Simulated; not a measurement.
# Ionising calcium step by step, Ca to Ca⁶⁺

Aim: the successive ionisation energies of calcium, each ion in the ground configuration that NIST lists, set against the tabulated values. Each value is a difference of total energies (Δ-SCF).

Method: scalar-relativistic Kohn-Sham, r2SCAN, spin-polarised, spherical densities, finite nucleus; open shells are filled with parallel spins first. Code: a radial shooting solver on a logarithmic mesh, Libxc functionals.

### Step 1. The atom as given

| Property | Result |
| --- | --- |
| element | calcium (Z = 20) |
| charges | 0 to 6 |
| first configuration | [Ar] 4s2 |
| last configuration | [Ne] 3s2 3p2 |

The outer shells:

Ca
```
[Ar] core
4s [↑↓]
```

Ca⁶⁺
```
[Ne] core
3s [↑↓]
3p [↑ ][↑ ][  ]
```

### Step 2. Ca, [Ar] 4s2

Settings of this run:

```text
Z 20
configuration [Ar] 4s2
relativity scalar-relativistic
functional r2scan,r2scan
spin polarised
nucleus finite rms 3.4776 fm
c 137.035999084
```

### Step 3. Ca⁺, [Ar] 4s1

Changes since step 2:

```diff
@@ -1,3 +1,3 @@
 Z 20
-configuration [Ar] 4s2
+configuration [Ar] 4s1
 relativity scalar-relativistic
```

### Step 4. Ca²⁺, [Ar]

Changes since step 3:

```diff
@@ -1,3 +1,3 @@
 Z 20
-configuration [Ar] 4s1
+configuration [Ar]
 relativity scalar-relativistic
```

### Step 5. Ca³⁺, [Ne] 3s2 3p5

Changes since step 4:

```diff
@@ -1,3 +1,3 @@
 Z 20
-configuration [Ar]
+configuration [Ne] 3s2 3p5
 relativity scalar-relativistic
```

### Step 6. Ca⁴⁺, [Ne] 3s2 3p4

Changes since step 5:

```diff
@@ -1,3 +1,3 @@
 Z 20
-configuration [Ne] 3s2 3p5
+configuration [Ne] 3s2 3p4
 relativity scalar-relativistic
```

### Step 7. Ca⁵⁺, [Ne] 3s2 3p3

Changes since step 6:

```diff
@@ -1,3 +1,3 @@
 Z 20
-configuration [Ne] 3s2 3p4
+configuration [Ne] 3s2 3p3
 relativity scalar-relativistic
```

### Step 8. Ca⁶⁺, [Ne] 3s2 3p2

Changes since step 7:

```diff
@@ -1,3 +1,3 @@
 Z 20
-configuration [Ne] 3s2 3p3
+configuration [Ne] 3s2 3p2
 relativity scalar-relativistic
```

Q: Predict the outcome of this session. Wanted: for each run, species; configuration; Δ-SCF; −ε(HOMO); NIST; error.

The runs gave:

| species | configuration | Δ-SCF (eV) | −ε(HOMO) (eV) | NIST (eV) | error (%) |
| --- | --- | --- | --- | --- | --- |
| Ca | [Ar] 4s2 | 5.832 | 3.832 | 6.113 (exp.) | -4.6 |
| Ca⁺ | [Ar] 4s1 | 11.720 | 9.435 | 11.872 (exp.) | -1.3 |
| Ca²⁺ | [Ar] | 51.466 | 43.765 | 50.913 (exp.) | +1.1 |
| Ca³⁺ | [Ne] 3s2 3p5 | 67.338 | 59.303 | 67.273 (semi-emp.) | +0.1 |
| Ca⁴⁺ | [Ne] 3s2 3p4 | 83.619 | 75.469 | 84.3 (semi-emp.) | -0.9 |
| Ca⁵⁺ | [Ne] 3s2 3p3 | 108.71 | 99.329 | 108.8 (semi-emp.) | -0.1 |

**Reading.** Reference values: NIST Atomic Spectra Database (exp. measured, semi-emp. semi-empirical, theory a theoretical value adopted there). Per unit of the charge left behind, the cost jumps most at Ca²⁺ ([Ar]): from 11.720 to 51.466 eV. There the highest level belongs to another shell. Against the measured or semi-empirical entries the Δ-SCF values err by -0.9 % on average (signed), at worst -4.6 % (Ca). Minus the highest eigenvalue gives 66 to 91 % of the Δ-SCF value along the ladder. Open shells are spherical and high-spin; term and fine-structure splittings are not resolved.

**Sources of the measured values.**

From NIST Atomic Spectra Database: ionisation energy of Ca 6.11316 eV; ionisation energy of Ca⁺ 11.8717 eV; ionisation energy of Ca²⁺ 50.9132 eV.

Cost: 7 timed runs behind this took 0.1 to 3.5 s of wall time each (median 0.11 s), on one thread (processor not recorded).
